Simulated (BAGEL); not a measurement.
# HCN (hydrogen cyanide): HF/3-21G (density fitting with qzvpp-jkfit)

What is the electronic atomisation energy of HCN (hydrogen cyanide) at HF/3-21G (density fitting with qzvpp-jkfit)? 

The calculation is run with BAGEL 1.2.2.

15 further runs of the same task are left out: 15 set aside as unsound or not needed.

**What was measured.**

NIST CCCBDB quotes, for the gas: dipole moment 2.98 D.

The runs below are set against these values where they give the same quantity.

## (1) The system as given

HCN has 3 atoms, charge 0, and is taken as a singlet. SMILES: `C#N`. The shape is that of a PBE0-D4/def2-TZVP optimisation.

Bond lengths: C1–N2 1.146 Å, C1–H3 1.069 Å. Angles: N2–C1–H3 180.0°.

## (2) A single-point energy at HF/3-21G (density fitting with qzvpp-jkfit)

calc.json

```json
{ "bagel" : [

{
  "title" : "molecule",
  "basis" : "3-21g",
  "df_basis" : "qzvpp-jkfit",
  "angstrom" : true,
  "geometry" : [
    { "atom" : "C", "xyz" : [      -0.005600,      -0.024400,      -0.005600 ] },
    { "atom" : "N", "xyz" : [       0.252000,       1.061000,       0.255200 ] },
    { "atom" : "H", "xyz" : [      -0.246400,      -1.036600,      -0.249500 ] }
  ]
},

{ "title" : "hf" },

{ "title" : "print", "file" : "orbitals.molden", "orbitals" : true }

]}
```

The run is started by

```console
$ BAGEL_NUM_THREADS=1 BAGEL calc.json > calc.out
```

What it wrote:

```text
* using 1 threads per process

  ===============================================================
  ===============================================================

  *** Geometry ***

  { "atom" : "C", "xyz" : [     -0.010582,     -0.046109,     -0.010582 ] },
  { "atom" : "N", "xyz" : [      0.476211,      2.004999,      0.482258 ] },
  { "atom" : "H", "xyz" : [     -0.465629,     -1.958890,     -0.471487 ] },

  Number of auxiliary basis functions:      170

  Since a DF basis is specified, we compute 2- and 3-index integrals:
    o Being stored without compression. Storage requirement is 0.001 GB

  Number of basis functions:       20
  Number of electrons      :       14

    * METHOD: MOLECULE                             0.02

  *** RHF ***

  === Nuclear Repulsion ===
    24.0441685740

      * DIIS with orbital gradients will be used.

  === RHF iteration (3-21g) ===
      0        -92.25396971          0.05651122           0.00
      1        -92.28305592          0.05193600           0.00
      2        -92.35252552          0.00394305           0.00
      3        -92.35350969          0.00095780           0.00
      4        -92.35358359          0.00024581           0.00
      5        -92.35358905          0.00003724           0.00
      6        -92.35358911          0.00000672           0.00
      7        -92.35358912          0.00000038           0.00
      8        -92.35358912          0.00000015           0.00
      9        -92.35358912          0.00000003           0.00
     10        -92.35358912          0.00000000           0.00
    * SCF iteration converged.

    * Permanent dipole moment:
           (    0.271963,     1.144483,     0.275406) a.u.

    * METHOD: HF                                   0.04

    * METHOD: PRINT                                0.00

  ===============================================================
```

It took 0.22 s on 1 thread of Arm Neoverse V2, shared host.

## (3) The C atom

input.json

```json
{ "bagel" : [

{
  "title" : "molecule",
  "basis" : "3-21g",
  "df_basis" : "qzvpp-jkfit",
  "angstrom" : true,
  "geometry" : [
    { "atom" : "C", "xyz" : [    0.000000,    0.000000,    0.000000 ] }
  ]
},
{ "title" : "uhf", "nopen" : 2 },
{ "title" : "print", "file" : "orbitals.molden", "orbitals" : true }

]}
```

Run the same way, it converges to -37.48108 Eh (log not shown).

## (4) The H atom, same level

calc.json

```json
{ "bagel": [

{
  "title": "molecule",
  "basis": "3-21g",
  "df_basis": "qzvpp-jkfit",
  "angstrom": "true",
  "geometry": [
    { "atom": "H", "xyz": [    0.000000,    0.000000,    0.000000 ] }
  ]
},
{ "title": "uhf", "nopen": 1 },
{ "title": "print", "file": "orbitals.molden", "orbitals": "true" }

]}
```

Run the same way, it converges to -0.49620 Eh (log not shown).

## (5) The N atom, same level

input.json

```json
{ "bagel" : [

{
  "title" : "molecule",
  "basis" : "3-21g",
  "df_basis" : "qzvpp-jkfit",
  "angstrom" : true,
  "geometry" : [
    { "atom" : "N", "xyz" : [    0.000000,    0.000000,    0.000000 ] }
  ]
},
{
  "title" : "uhf",
  "nopen" : 3
},
{
  "title" : "print",
  "file" : "orbitals.molden",
  "orbitals" : true
}

]}
```

Run the same way, it converges to -54.10535 Eh (log not shown).

## (6) What came out

Level: HF/3-21G (density fitting with qzvpp-jkfit).

| quantity | value |
| --- | --- |
| molecule: total energy | -92.35359 Eh |
| molecule: dipole moment | 3.07 D |
| molecule: HOMO energy | -13.51 eV |
| molecule: LUMO energy | 5.73 eV |
| molecule: HOMO–LUMO gap | 19.25 eV |
| C atom: total energy | -37.48108 Eh |
| C atom: dipole moment | 0.00 D |
| C atom: ⟨S²⟩ | 2.001 |
| H atom: total energy | -0.49620 Eh |
| H atom: dipole moment | 0.00 D |
| H atom: ⟨S²⟩ | 0.750 |
| N atom: total energy | -54.10535 Eh |
| N atom: dipole moment | 0.00 D |
| N atom: ⟨S²⟩ | 3.752 |
| electronic atomisation energy | 7.373 eV |

**Reading.** Taking the molecule apart into free atoms costs 7.37 eV (711 kJ/mol), before zero-point energy and without spin-orbit coupling. Hartree–Fock lacks the correlation of the bonding pairs, which as a rule makes this value much too low; in minimal bases other errors can mask that. The basis has no polarisation functions, which makes bonds too weak. At HF/3-21G: The measured dipole moment is 2.98 D (NIST CCCBDB); the computed value is 0.09 D (3 %) too high.
